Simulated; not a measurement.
# SrTlW: a trial structure relaxed, part 3 of 3

Aim: relax a trial structure of SrTlW and see where it ends.

DFT PBE, scalar-relativistic, plane waves, PAW.

## (4) Changing settings: xc revpbe

The input, input.yaml:

```yaml
crystal:
  lattice:
    - [5.2433820935, 3.2e-09, 0.0]
    - [-2.6216910495, 4.5409020932, 0.0]
    - [0.0, 0.0, 3.0867728608]
  atoms:
    - { symbol: Sr, position: [0.3333333333, 0.6666666667, 0.0] }
    - { symbol: Tl, position: [0.6666666667, 0.3333333333, 0.5] }
    - { symbol: W, position: [0.0, 0.0, 0.5] }
basis:
  ecutwfc: 420
kpoints:
  mp_grid: { grid: [12, 12, 10] }
hamiltonian:
  xc: revpbe
scf:
  occupations: { method: gaussian, width: 0.1 }
output:
  forces: true
  eigenvalues: true
  stress: true
```

Launch:

```sh
$ dft run input.yaml --threads 1 --pin off --max-ram 2048MiB --backend cpu --events-out ev --progress --plain --runs-dir out
```

Output (excerpt; [...] marks lines left out):

```text
Warning: RAYON_NUM_THREADS=1 ignored (pool sized by the plan → 1); use --threads N
[...]
Pseudopotentials: kind: paw
Pseudopotential: Sr, paw, valence charge 10, recommended cutoff 420 eV (normal), Sr.paw
Pseudopotential: Tl, paw, valence charge 13, recommended cutoff 420 eV (normal), Tl.paw
Pseudopotential: W, paw, valence charge 14, recommended cutoff 420 eV (normal), W.paw
Functional definition: revPBE
[...]
Crystal: 3 atoms, lattice volume = 73.495 Å³
[...]
Fermi energy:    12.910127 eV
[...]
--- Forces (eV/Å), atoms counted from 1 ---
  atom   1  Sr    -0.00000000    -0.00000000     0.00000000
  atom   2  Tl    -0.00000000     0.00000000     0.00000000
  atom   3  W     -0.00000000     0.00000000     0.00000000
[...]
--- Stress (GPa, compression-positive) ---
        1.649789      -0.000000       0.000000
       -0.000000       1.649789       0.000000
        0.000000       0.000000       1.578482
  P = ⅓ Tr σ = 1.6260 GPa (16.260 kbar)
--- Band table (eV; the first three rows and the last of 114) ---
[... band rows left out ...]
[...]
```

It took 14 s on 1 thread of Intel Xeon Platinum 8275CL at 3.00GHz (Skylake/Cascade Lake), shared host; peak memory 0.55 GiB.

| run | ending | energy change | pressure (GPa) | gap (eV) | force (eV/Å) | cycles | time |
| --- | --- | --- | --- | --- | --- | --- | --- |
| step 3 | converged | - | 0.0 | 0.00 | 0.00 | - | 4.1 min |
| variant | converged | not comparable | 1.6 | 0.00 | 0.00 | 7 | 14 s |

Total energies don't compare across a change of functional; the pressure goes from 0.0 to 1.6 GPa. At this fixed cell a higher pressure means that this functional prefers a larger volume than the reference.

## (5) Relaxing again on a mesh for the new cell

The input, input.yaml:

```yaml
crystal:
  lattice:
    - [5.2433820935, 3.2e-09, 0.0]
    - [-2.6216910495, 4.5409020932, 0.0]
    - [0.0, 0.0, 3.0867728608]
  atoms:
    - { symbol: Sr, position: [0.3333333333, 0.6666666667, 0.0] }
    - { symbol: Tl, position: [0.6666666667, 0.3333333333, 0.5] }
    - { symbol: W, position: [0.0, 0.0, 0.5] }
basis:
  ecutwfc: 420
kpoints:
  mp_grid: { grid: [12, 12, 16] }
hamiltonian:
  xc: pbe
scf:
  occupations: { method: gaussian, width: 0.1 }
output:
  forces: true
  stress: true
  eigenvalues: true
relax:
  adjacent_minimum: "off"
  f_tol: 0.01
  max_steps: 80
  cell: { stress_tol: 0.05 }
```

Launch:

```sh
$ dft run input.yaml --threads 1 --pin off --max-ram 2048MiB --backend cpu --events-out ev --progress --plain --runs-dir out
```

Output:

```text
Warning: RAYON_NUM_THREADS=1 ignored (pool sized by the plan → 1); use --threads N
[... 10 set-up lines as earlier in the session ...]
Crystal: 3 atoms, lattice volume = 73.495 Å³
Basis set: ecut = 420 eV, 1421 PW (Γ), exchange–correlation on 72×72×48 points (8 copies of the dense FFT grid, shifted against one another)
Bands: 23, of which v1, the nominal top of the filled ones, is band 19 counted from 1 (18 counted from 0)
[... 1 set-up line as earlier in the session ...]
Space group: P-6m2 (ITA 187), of the structure as read, at distance tolerance 4.2e-5 Å
k-points: 171 of 2304 (time reversal used)
[... 10 set-up lines as earlier in the session ...]
SCF iter   1: F=—  HF=-25370.084699 eV  |F-HF|=—  |Δ(HF+E_count)|=         —  Δρ=4.15e-3  dr2=2.52e-2  ethr=1.77e-3  ⟨swp⟩=6.9  Hψ=22084  notcnv=0
preconditioner: auto → Kerker (q_TF=auto, 2.433 Å⁻¹)  [metal: Δε(μ)=0.003 eV  Ē_g=10.753 eV  σ=0.100 eV  W_gap=0.01  n_scr=14 (ndim 8)  ℏωp=22.5 eV  f_vac=0.000  D(μ)=3.20/eV (n_scr^D=32)]
SCF iter   2: F=—  HF=-25370.083818 eV  |F-HF|=—  |Δ(HF+E_count)|=   8.81e-4  Δρ=2.03e-3  dr2=3.56e-3  ethr=6.82e-5  ⟨swp⟩=1.6  Hψ=5461  notcnv=0
SCF iter   3: F=—  HF=-25370.083678 eV  |F-HF|=—  |Δ(HF+E_count)|=   1.40e-4  Δρ=1.06e-3  dr2=1.10e-3  ethr=9.61e-6  ⟨swp⟩=2.0  Hψ=4665  notcnv=0
SCF iter   4: F=—  HF=-25370.083621 eV  |F-HF|=—  |Δ(HF+E_count)|=   5.73e-5  Δρ=2.16e-4  dr2=5.28e-5  ethr=2.98e-6  ⟨swp⟩=2.3  Hψ=5440  notcnv=0
SCF iter   5: F=—  HF=-25370.083610 eV  |F-HF|=—  |Δ(HF+E_count)|=   1.12e-5  Δρ=6.11e-5  dr2=2.23e-6  ethr=1.43e-7  ⟨swp⟩=2.3  Hψ=5877  notcnv=0
SCF iter   6: F=—  HF=-25370.083610 eV  |F-HF|=—  |Δ(HF+E_count)|=   6.66e-7  Δρ=1.33e-5  dr2=1.64e-7  ethr=6.04e-9  ⟨swp⟩=2.0  Hψ=6102  notcnv=0
SCF iter   7: F=-25370.083610 eV  HF=-25370.083610 eV  |F-HF|=6.08e-9  |Δ(HF+E_count)|=   1.11e-8  Δρ=3.48e-6  dr2=1.42e-8  ethr=2.70e-10  ⟨swp⟩=6.5  Hψ=17465  notcnv=0
SCF 1 converged in 7 iterations: F = -25370.083610 eV  dr2 = 1.42e-8
relax step   1: F+E_penalty+E_count = -25370.08361047 eV  Δ(F+E_penalty+E_count) = +0.000e0 eV  max|allowed force component| = 3.392e-17 eV/Å  Δτ_max = 0.0000 Å  P = +0.012 GPa  Ω = 73.495 Å³  (7 SCF iters, dr2 threshold 1.00e-7 eV, accepted)
Crystal: 3 atoms, lattice volume = 73.510 Å³
Basis set: ecut = 420 eV, 1457 PW (Γ), exchange–correlation on 72×72×48 points (8 copies of the dense FFT grid, shifted against one another)
[... 2 set-up lines as earlier in the session ...]
iter 1 solved again at ethr=9.76e-7 eV; its pass at ethr=3.10e-3 eV (dr2=3.61e-4 eV) is discarded
SCF iter   1: F=—  HF=-25370.084230 eV  |F-HF|=—  |Δ(HF+E_count)|=         —  Δρ=3.74e-4  dr2=2.06e-4  ethr=9.76e-7  ⟨swp⟩=3.0  Hψ=22752  notcnv=0
preconditioner: auto → Kerker (q_TF=auto, 2.433 Å⁻¹)  [metal: Δε(μ)=0.009 eV  Ē_g=10.766 eV  σ=0.100 eV  W_gap=0.05  n_scr=14 (ndim 8)  ℏωp=22.5 eV  f_vac=0.000  D(μ)=3.44/eV (n_scr^D=32)]
SCF iter   2: F=—  HF=-25370.084199 eV  |F-HF|=—  |Δ(HF+E_count)|=   3.05e-5  Δρ=1.78e-4  dr2=2.59e-5  ethr=5.58e-7  ⟨swp⟩=2.0  Hψ=4457  notcnv=0
SCF iter   3: F=—  HF=-25370.084196 eV  |F-HF|=—  |Δ(HF+E_count)|=   3.07e-6  Δρ=8.01e-5  dr2=6.93e-6  ethr=7.01e-8  ⟨swp⟩=1.7  Hψ=4577  notcnv=0
SCF iter   4: F=—  HF=-25370.084195 eV  |F-HF|=—  |Δ(HF+E_count)|=   8.87e-7  Δρ=1.86e-5  dr2=4.32e-7  ethr=1.87e-8  ⟨swp⟩=2.0  Hψ=4772  notcnv=0
SCF iter   5: F=-25370.084195 eV  HF=-25370.084195 eV  |F-HF|=1.07e-8  |Δ(HF+E_count)|=   7.40e-8  Δρ=5.45e-6  dr2=2.57e-8  ethr=7.57e-10  ⟨swp⟩=5.8  Hψ=16524  notcnv=0
SCF 2 converged in 5 iterations: F = -25370.084195 eV  dr2 = 2.57e-8
relax step   2: F+E_penalty+E_count = -25370.08419524 eV  Δ(F+E_penalty+E_count) = -5.848e-4 eV  max|allowed force component| = 9.252e-17 eV/Å  Δτ_max = 0.0000 Å  P = -0.062 GPa  Ω = 73.510 Å³  energy of the carried Pulay correction = -2.542e-6 eV  (5 SCF iters, dr2 threshold 2.80e-7 eV, accepted)
Crystal: 3 atoms, lattice volume = 73.333 Å³
Basis set: ecut = 420 eV, 1445 PW (Γ), exchange–correlation on 72×72×48 points (8 copies of the dense FFT grid, shifted against one another)
iter 1 solved again at ethr=7.37e-7 eV; its pass at ethr=3.10e-3 eV (dr2=2.73e-4 eV) is discarded
SCF iter   1: F=—  HF=-25370.084357 eV  |F-HF|=—  |Δ(HF+E_count)|=         —  Δρ=3.38e-4  dr2=2.33e-4  ethr=7.37e-7  ⟨swp⟩=3.0  Hψ=21862  notcnv=0
preconditioner: auto → Kerker (q_TF=auto, 2.434 Å⁻¹)  [metal: Δε(μ)=0.004 eV  Ē_g=10.771 eV  σ=0.100 eV  W_gap=0.02  n_scr=14 (ndim 8)  ℏωp=22.5 eV  f_vac=0.000  D(μ)=3.45/eV (n_scr^D=32)]
SCF iter   2: F=—  HF=-25370.084325 eV  |F-HF|=—  |Δ(HF+E_count)|=   3.25e-5  Δρ=1.40e-4  dr2=3.38e-5  ethr=6.31e-7  ⟨swp⟩=2.0  Hψ=4485  notcnv=0
SCF iter   3: F=—  HF=-25370.084311 eV  |F-HF|=—  |Δ(HF+E_count)|=   1.42e-5  Δρ=6.85e-5  dr2=1.01e-5  ethr=9.13e-8  ⟨swp⟩=1.7  Hψ=4475  notcnv=0
SCF iter   4: F=—  HF=-25370.084308 eV  |F-HF|=—  |Δ(HF+E_count)|=   3.00e-6  Δρ=1.91e-5  dr2=5.94e-7  ethr=2.74e-8  ⟨swp⟩=2.0  Hψ=4858  notcnv=0
SCF iter   5: F=-25370.084307 eV  HF=-25370.084307 eV  |F-HF|=1.38e-8  |Δ(HF+E_count)|=   1.56e-7  Δρ=6.33e-6  dr2=3.53e-8  ethr=1.99e-10  ⟨swp⟩=4.1  Hψ=17959  notcnv=0
SCF 3 converged in 5 iterations: F = -25370.084307 eV  dr2 = 3.53e-8
relax step   3: F+E_penalty+E_count = -25370.08430734 eV  Δ(F+E_penalty+E_count) = -1.121e-4 eV  max|allowed force component| = 1.029e-16 eV/Å  Δτ_max = 0.0000 Å  P = +0.070 GPa  Ω = 73.333 Å³  energy of the carried Pulay correction = +3.422e-5 eV  (5 SCF iters, dr2 threshold 7.38e-8 eV, accepted)
Crystal: 3 atoms, lattice volume = 73.419 Å³
iter 1 solved again at ethr=4.25e-8 eV; its pass at ethr=3.10e-3 eV (dr2=1.57e-5 eV) is discarded
SCF iter   1: F=—  HF=-25370.084317 eV  |F-HF|=—  |Δ(HF+E_count)|=         —  Δρ=9.06e-5  dr2=1.75e-5  ethr=4.25e-8  ⟨swp⟩=2.0  Hψ=21585  notcnv=0
preconditioner: auto → Kerker (q_TF=auto, 2.434 Å⁻¹)  [metal: Δε(μ)=0.007 eV  Ē_g=10.768 eV  σ=0.100 eV  W_gap=0.04  n_scr=14 (ndim 8)  ℏωp=22.5 eV  f_vac=0.000  D(μ)=3.44/eV (n_scr^D=32)]
SCF iter   2: F=—  HF=-25370.084309 eV  |F-HF|=—  |Δ(HF+E_count)|=   8.23e-6  Δρ=3.89e-5  dr2=3.56e-6  ethr=4.25e-8  ⟨swp⟩=2.0  Hψ=4476  notcnv=0
SCF iter   3: F=—  HF=-25370.084307 eV  |F-HF|=—  |Δ(HF+E_count)|=   1.97e-6  Δρ=1.89e-5  dr2=9.29e-7  ethr=9.62e-9  ⟨swp⟩=1.8  Hψ=4240  notcnv=0
SCF iter   4: F=—  HF=-25370.084307 eV  |F-HF|=—  |Δ(HF+E_count)|=   3.10e-7  Δρ=4.60e-6  dr2=3.22e-8  ethr=2.51e-9  ⟨swp⟩=2.0  Hψ=4853  notcnv=0
SCF iter   5: F=-25370.084307 eV  HF=-25370.084307 eV  |F-HF|=8.51e-10  |Δ(HF+E_count)|=   8.50e-9  Δρ=1.64e-6  dr2=2.42e-9  ethr=3.89e-11  ⟨swp⟩=5.1  Hψ=14467  notcnv=0
SCF 4 converged in 5 iterations: F = -25370.084307 eV  dr2 = 2.42e-9
relax step   4: F+E_penalty+E_count = -25370.08430688 eV  Δ(F+E_penalty+E_count) = +4.612e-7 eV  max|allowed force component| = 1.114e-16 eV/Å  Δτ_max = 0.0000 Å  P = -0.008 GPa  Ω = 73.419 Å³  energy of the carried Pulay correction = +1.649e-5 eV  (5 SCF iters, dr2 threshold 1.44e-8 eV, accepted)
[... 1 set-up line as earlier in the session ...]
iter 1 solved again at ethr=1.77e-6 eV; its pass at ethr=3.10e-3 eV (dr2=6.56e-4 eV) is discarded
SCF iter   1: F=—  HF=-25370.084292 eV  |F-HF|=—  |Δ(HF+E_count)|=         —  Δρ=4.25e-5  dr2=4.07e-8  ethr=1.77e-6  ⟨swp⟩=3.0  Hψ=31769  notcnv=0
eigensolver tolerance schedule: the retry pair's looser diagonalisation over-reported the residual by 16101.95 of it (diagonalisation noise at an unbounded share of the residual, at the tolerance the schedule requests for it); recorded, not acted on — ethr = c·dr2/N_el stays at c = 1.0e-1
SCF iter   2: F=—  HF=-25370.084290 eV  |F-HF|=—  |Δ(HF+E_count)|=   2.03e-6  Δρ=2.16e-5  dr2=1.10e-8  ethr=1.10e-10  ⟨swp⟩=4.0  Hψ=10003  notcnv=0
SCF iter   3: F=—  HF=-25370.084292 eV  |F-HF|=—  |Δ(HF+E_count)|=   1.67e-6  Δρ=4.03e-6  dr2=2.30e-9  ethr=2.97e-11  ⟨swp⟩=2.3  Hψ=5405  notcnv=0
SCF iter   4: F=—  HF=-25370.084292 eV  |F-HF|=—  |Δ(HF+E_count)|=   5.52e-8  Δρ=3.45e-7  dr2=9.95e-11  ethr=6.21e-12  ⟨swp⟩=2.0  Hψ=4466  notcnv=0
SCF iter   5: F=-25370.084292 eV  HF=-25370.084292 eV  |F-HF|=2.91e-11  |Δ(HF+E_count)|=  1.46e-11  Δρ=1.51e-7  dr2=1.10e-11  ethr=1.00e-12  ⟨swp⟩=7.2  Hψ=20501  notcnv=0
SCF 5 converged in 5 iterations: F = -25370.084292 eV  dr2 = 1.10e-11
relax step   5: F+E_penalty+E_count = -25370.08429203 eV  Δ(F+E_penalty+E_count) = +1.485e-5 eV  max|allowed force component| = 9.830e-17 eV/Å  Δτ_max = 0.0000 Å  P = -0.008 GPa  Ω = 73.419 Å³  stress off target by 1.06e-2 GPa  SCF on the basis re-selected at this cell (its energy is not comparable with the rows above)  (5 SCF iters)
basis re-selected at this cell: Δ(F+E_penalty+E_count) = +1.485e-5 eV, ΔP = -0.000 GPa vs the last step (what re-selecting the basis moved, of the pressure what is left beyond the Pulay correction that the steps carried, after the strain that the cell walked since its last selection, with what the two solves' SCF thresholds leave and, on support functions, any second-order correction that the steps lacked; it is no measure of the basis error at this ecutwfc). This SCF's stress stands 1.06e-2 GPa from its target on what of the cell is left free (relax.cell.stress_tol is 5.00e-2 GPa) and its largest allowed force component is 9.83e-17 eV/Å (relax.f_tol is 1.00e-2 eV/Å): within both
SCF converged after 5 iterations
Free energy (F): -25370.084292 eV
Harris-Foulkes:  -25370.084292 eV  (|F-HF|=2.91e-11)
Internal energy: -25370.067085 eV  (E = F + TS)
E sigma→0 (E₀):  -25370.075689 eV
Entropy (-TS):   -0.017207 eV (-5.736 meV/atom)
Fermi energy:    12.867712 eV
--- Per-component energies (eV) ---
  E_band       = -213.433728
  E_kinetic    = 1028.934052
  E_local      = -2299.638894  (includes V_loc(G=0)·N_el)
  E_nonlocal   = 522.236448
  E_hartree    = 758.517580
  E_xc         = -668.085822
  E_vxc        = -539.732767  (∫ρ·V_xc dr)
  E_paw        = -21423.964473  (= ΣΔE_a)
  E_vpaw       = -442.267686  (= ΣTr[D̂ρ^β])
  E_aug_tail   = -0.000027  (compensation charges beyond the density's cutoff)
  E_ewald      = -3288.065949
  E_smearing   = -0.017207  (= −TS)
  E_closure    = -0.000000  (closes the sum)
  Σ components = -25370.084292   (vs F -25370.084292, Δ=0.00e0)
--- Forces (eV/Å), atoms counted from 1 ---
  atom   1  Sr    -0.00000000    -0.00000000    -0.00000000
  atom   2  Tl    -0.00000000     0.00000000    -0.00000000
  atom   3  W      0.00000000    -0.00000000     0.00000000
  max |Σ_I F_I| component: 9.71e-17 eV/Å
--- Stress (GPa, compression-positive) ---
       -0.010569      -0.000000      -0.000000
       -0.000000      -0.010569      -0.000000
       -0.000000      -0.000000      -0.003094
  P = ⅓ Tr σ = -0.0081 GPa (-0.081 kbar)
--- Band table (eV; the first three rows and the last of 171) ---
  k-point 0: bands = ["-60.8433", "-25.0823", "-25.0823", "-24.8436", "-22.2069", "-4.2868", "-4.2868", "-3.5598", "0.6738", "1.4180", "1.4180", "1.6336", "1.6336", "4.1308", "10.2091", "10.7104", "10.7104", "13.0247", "13.4632", "13.4632", "14.5856", "14.5856", "15.1681"]
  k-point 1: bands = ["-60.8428", "-25.0813", "-25.0813", "-24.8546", "-22.1979", "-4.2761", "-4.2761", "-3.6418", "0.7175", "1.4187", "1.4187", "1.6132", "1.6132", "4.2007", "10.3267", "10.7405", "10.7405", "13.1364", "13.3711", "13.3711", "14.6174", "14.6174", "15.2781"]
  k-point 2: bands = ["-60.8414", "-25.0782", "-25.0782", "-24.8857", "-22.1723", "-4.2455", "-4.2455", "-3.8685", "0.8416", "1.4204", "1.4204", "1.5564", "1.5564", "4.4095", "10.6704", "10.8218", "10.8218", "13.1241", "13.1241", "13.4193", "14.7113", "14.7113", "15.6259"]
  k-point 170: bands = ["-60.8306", "-25.1246", "-25.0547", "-25.0544", "-21.9644", "-5.3848", "-4.0094", "-4.0062", "1.1074", "1.1651", "1.4304", "1.4476", "1.7648", "8.1278", "10.2014", "10.4715", "11.3919", "12.7627", "13.1579", "13.2670", "14.1319", "14.2504", "16.6883"]
--- Relaxed structure (4 steps of the walk, 4 accepted, 1 SCFs on fresh bases) ---
  F+E_penalty+E_count = -25370.08429203 eV   max|allowed force component| = 9.830e-17 eV/Å   (the final SCF, on the basis selected at the relaxed cell)
  cell:  # Å, volume = 73.4189 Å³
    - [5.256728258064207, 3.1958269021727387e-9, 0.0]
    - [-2.628364131799771, 4.552460210677211, 0.0]
    - [0.0, 0.0, 3.067934453278289]
  atoms:
    - { symbol: Sr, position: [0.33333333333333337, 0.6666666666666667, 0.0] }
    - { symbol: Tl, position: [0.6666666666666667, 0.3333333333333333, 0.5000000000000001] }
    - { symbol: W, position: [-2.3634111444460914e-34, -9.660724524209486e-35, 0.5000000000000001] }
```

Run time: 1.9 min. Hardware: 1 thread of Intel Xeon Platinum 8275CL at 3.00GHz (Skylake/Cascade Lake), shared host; peak memory 0.65 GiB.

Step by step:

| step | E - E(step 1) (eV/cell) | largest force component (eV/Å) | pressure (GPa) | volume (Å³) |
| --- | --- | --- | --- | --- |
| 1 | 0.0000 | 0.0000 | 0.01 | 73.50 |
| 2 | -0.0006 | 0.0000 | -0.06 | 73.51 |
| 3 | -0.0007 | 0.0000 | 0.07 | 73.33 |
| 4 | -0.0007 | 0.0000 | -0.01 | 73.42 |
| 5 | -0.0007 | 0.0000 | -0.01 | 73.42 |

Step 1 is the start. Step 5 repeats the geometry before it on a plane-wave basis chosen anew for that cell, so its energy need not be comparable with the rows above.

|  | before | after | change |
| --- | --- | --- | --- |
| a (Å) | 5.243 | 5.257 | +0.3 % |
| b (Å) | 5.243 | 5.257 | +0.3 % |
| c (Å) | 3.087 | 3.068 | -0.6 % |
| volume (Å³/atom) | 24.50 | 24.47 | -0.1 % |
| shortest distance (Å) | 3.027 | 3.035 | +0.3 % |
| space group (0.01 Å) | P-6m2 | P-6m2 | same |

Forces and stress were held to the start's 12 operations: a distortion of lower symmetry was not tested.

## (6) Changing settings: ecutrho_ratio 8, pseudopotentials.kind nc, pseudopotentials.accuracy standard, occupations.method methfessel_paxton, occupations.width 0.025, ecutwfc left out

The input, input.yaml:

```yaml
crystal:
  lattice:
    - [5.2567282581, 3.2e-09, 0.0]
    - [-2.6283641318, 4.5524602107, 0.0]
    - [0.0, 0.0, 3.0679344533]
  atoms:
    - { symbol: Sr, position: [0.3333333333, 0.6666666667, 0.0] }
    - { symbol: Tl, position: [0.6666666667, 0.3333333333, 0.5] }
    - { symbol: W, position: [0.0, 0.0, 0.5] }
basis:
  ecutrho_ratio: 8
kpoints:
  mp_grid: { grid: [12, 12, 16] }
hamiltonian:
  xc: pbe
  pseudopotentials: { kind: nc, accuracy: standard }
scf:
  occupations: { method: methfessel_paxton, width: 0.025 }
output:
  forces: true
  eigenvalues: true
  stress: true
```

Launch:

```sh
$ dft run input.yaml --threads 1 --pin off --max-ram 2048MiB --backend cpu --events-out ev --progress --plain --runs-dir out
```

Output (excerpt; [...] marks lines left out):

```text
Warning: RAYON_NUM_THREADS=1 ignored (pool sized by the plan → 1); use --threads N
[...]
Pseudopotentials: kind: nc
Pseudopotential: Sr, nc, valence charge 10, recommended cutoff 925.187132 eV (normal), Sr.nc.paw (PseudoDojo's, or run here from an input of PseudoDojo's; its table is named by hamiltonian.pseudopotentials.accuracy)
[...]
Fermi energy:    13.051304 eV
[...]
--- Forces (eV/Å), atoms counted from 1 ---
  atom   1  Sr     0.00000000     0.00000000    -0.00000000
  atom   2  Tl    -0.00000000    -0.00000000     0.00000000
  atom   3  W      0.00000000     0.00000000    -0.00000000
[...]
--- Stress (GPa, compression-positive) ---
       -0.198260       0.000000      -0.000000
        0.000000      -0.198260      -0.000000
        0.000000      -0.000000       0.123299
  P = ⅓ Tr σ = -0.0911 GPa (-0.911 kbar)
--- Band table (eV; the first three rows and the last of 171) ---
[... band rows left out ...]
[...]
```

Run time: 70 s. Hardware: 1 thread of Intel Xeon Platinum 8275CL at 3.00GHz (Skylake/Cascade Lake), shared host; peak memory 0.99 GiB.

| run | ending | energy change | pressure (GPa) | gap (eV) | force (eV/Å) | cycles | time |
| --- | --- | --- | --- | --- | --- | --- | --- |
| step 5 | converged | - | 0.0 | 0.00 | 0.00 | - | 1.9 min |
| variant | converged | not comparable | -0.1 | 0.00 | 0.00 | 8 | 70 s |

After a change of potentials the difference of the totals has no physical meaning; pressure, gap, moments and forces, where computed, barely move.

## (7) Summary of results

This closing draws on all 3 parts. Changes of volume or cell count from the first structure of part 1.

| quantity | value |
| --- | --- |
| symmetry at the end (tolerance 0.05 Å) | space group P-6m2 (No. 187) |
| conventional cell | a = 5.257 Å, b = 5.257 Å, c = 3.068 Å, α = 90.00°, β = 90.00°, γ = 120.00° |
| volume | 24.47 Å³/atom |
| energy over the elements | +1.04 eV/atom |
| gap on the mesh | none (metal) |

What this shows: The space group P-6m2 (No. 187) is kept, and the volume per atom shrinks by 17.4 % from the first guess. The formation energy is positive, so the separate elements lie lower. No finished test with a distortion of lower symmetry is shown, so the end may be a saddle point. Spin-orbit coupling is left out for Tl, W.
